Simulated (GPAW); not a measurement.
Write an ASE script for GPAW 26.7.0 that does the following.

* Task: relaxation of cell and atoms
* Functional: PBEsol
* Potentials or basis: PAW data sets generated in the run's folder for this functional
* Cutoff: 600 eV
* Basis: pw
* k mesh: 6 × 6 × 6
* Occupations: fermi-dirac, width 0.05 eV
* Spin: no spin polarisation
* Maxiter: 150
* Optimizer: BFGS
* Fmax: 0.02 eV/Å
* Max steps: 60
* Convergence: density=1e-05 forces=0.0001

In3Cu:

```
In Cu
1.0
     4.48277    0.00000    0.00000
     0.00000    4.48277    0.00000
     0.00000    0.00000    4.48277
In Cu
3 1
Cartesian
  2.2414 2.2414 0.0000
  2.2414 0.0000 2.2414
  0.0000 2.2414 2.2414
  0.0000 0.0000 0.0000
```

The cell comes from a database or a generator and needn't be the stable form of this composition.

These files were run (other wordings do the same):

run.py

```python
from ase import Atoms
from ase.filters import FrechetCellFilter
from ase.io import write
from ase.optimize import BFGS
from gpaw import GPAW, PW, setup_paths

setup_paths.insert(0, '.')

atoms = Atoms(['In', 'In', 'In', 'Cu'],
              cell=[[4.482767, 0.0, 0.0],
                    [0.0, 4.482767, 0.0],
                    [0.0, 0.0, 4.482767]],
              scaled_positions=[[0.5, 0.5, 0.0],
                                [0.5, 0.0, 0.5],
                                [0.0, 0.5, 0.5],
                                [0.0, 0.0, 0.0]],
              pbc=True)

calc = GPAW(mode=PW(600),
            xc='PBEsol',
            kpts={'size': (6, 6, 6), 'gamma': True},
            occupations={'name': 'fermi-dirac', 'width': 0.05},
            nbands=41,
            convergence={'density': 1e-05, 'forces': 0.0001},
            maxiter=150,
            txt='gpaw.txt')
atoms.calc = calc
opt = BFGS(FrechetCellFilter(atoms), trajectory='relax.traj', logfile='-')
done = opt.run(fmax=0.02, steps=60)
calc.write('gs.gpw')
write('result.traj', atoms)
print('Converged:', done)
print('Cell:', atoms.cell.cellpar().round(4))
print('Volume:', round(atoms.get_volume(), 4))
print(atoms.get_scaled_positions().round(5))
```

Potentials or basis: PAW data sets generated in the run's folder for this functional, pw.

Run with:

```sh
$ gpaw-setup -f PBEsol Cu In
$ OMP_NUM_THREADS=1 python run.py
```

Results of the run:

```yaml
Relaxed_volume: 21.11 Å³/atom
Relaxed_cell: a = 4.387 Å, b = 4.387 Å, c = 4.387 Å, α = 90.00°, β = 90.00°, γ = 90.00°
Space_group_after_relaxing_to_0.05_Å: Pm-3m (No. 221)
Energy_gained_by_relaxing: 14.0 meV/atom
Ionic_steps: 4
Pressure_after_relaxing: 0.0 GPa
Band_gap_on_the_k_mesh: none (metal or under the smearing width)
```

Caveat: with these Cu and Au data sets, volumes or pressures lay over 1.5 % or 2 GPa off other programs in two to four cells of ten; the real-space grid changes only in steps as the cell moves.

It took 2.4 min on 1 thread of Arm Neoverse V2 (shared host), peak memory 0.27 GiB.
